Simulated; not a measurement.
Input of a run:

File input.yaml:

```yaml
crystal:
  lattice:
    - [4.187, 0.0, 0.0]
    - [0.0, 4.187, 0.0]
    - [0.0, 0.0, 3.95]
  atoms:
    - { symbol: Ag, position: [0.0, 0.0, 0.0] }
    - { symbol: Ti, position: [0.5, 0.5, 0.0] }
    - { symbol: Ti, position: [0.5, 0.0, 0.5] }
    - { symbol: Ti, position: [0.0, 0.5, 0.5] }
hamiltonian:
  xc: pbesol
  pseudopotentials: { kind: paw_fr }
magnetization:
  noncollinear: true
  spin_orbit: true
kpoints:
  mp_grid: { grid: [7, 7, 7] }
  band_path:
    path:
      - [[0.0, 0.0, 0.0], [0.0, 0.5, 0.0], [0.5, 0.5, 0.0], [0.0, 0.0, 0.0], [0.0, 0.0, 0.5], [0.0, 0.5, 0.5], [0.5, 0.5, 0.5], [0.0, 0.0, 0.5]]
      - [[0.0, 0.5, 0.0], [0.0, 0.5, 0.5]]
      - [[0.5, 0.5, 0.0], [0.5, 0.5, 0.5]]
    npoints: 14
scf:
  occupations: { method: fermi_dirac, width: 0.05 }
  n_extra_bands: 10
output:
  forces: true
  stress: true
  eigenvalues: true
  fatbands: false
```

Potentials or basis: built-in PAW.

Command:

```console
$ dft run input.yaml --threads 2 --pin off --max-ram 5632MiB --backend cpu --events-out ev --progress --plain --runs-dir out
```

Question: Estimate the band gap on the k mesh.

Answer: None (metal or under the smearing width).

Question: What does it give for the pressure?

Answer: -5.9 GPa.

Stress tensor (GPa, compression positive):
```
-6.66  0.00  0.00
 0.00 -6.66  0.00
 0.00  0.00 -4.29
```

Caveat: the PAW data sets come from PBE, with cores solved anew for the run's functional, which leaves a small shift of forces and pressure.

Time and hardware: the PBEsol band structure with spin-orbit coupling behind this (4 atoms in its input) needed 63 s of wall time on 2 threads of AMD EPYC 7R43 (Zen 3), with a peak memory of 0.9 GiB. The host was shared with other jobs. The program was a development build.
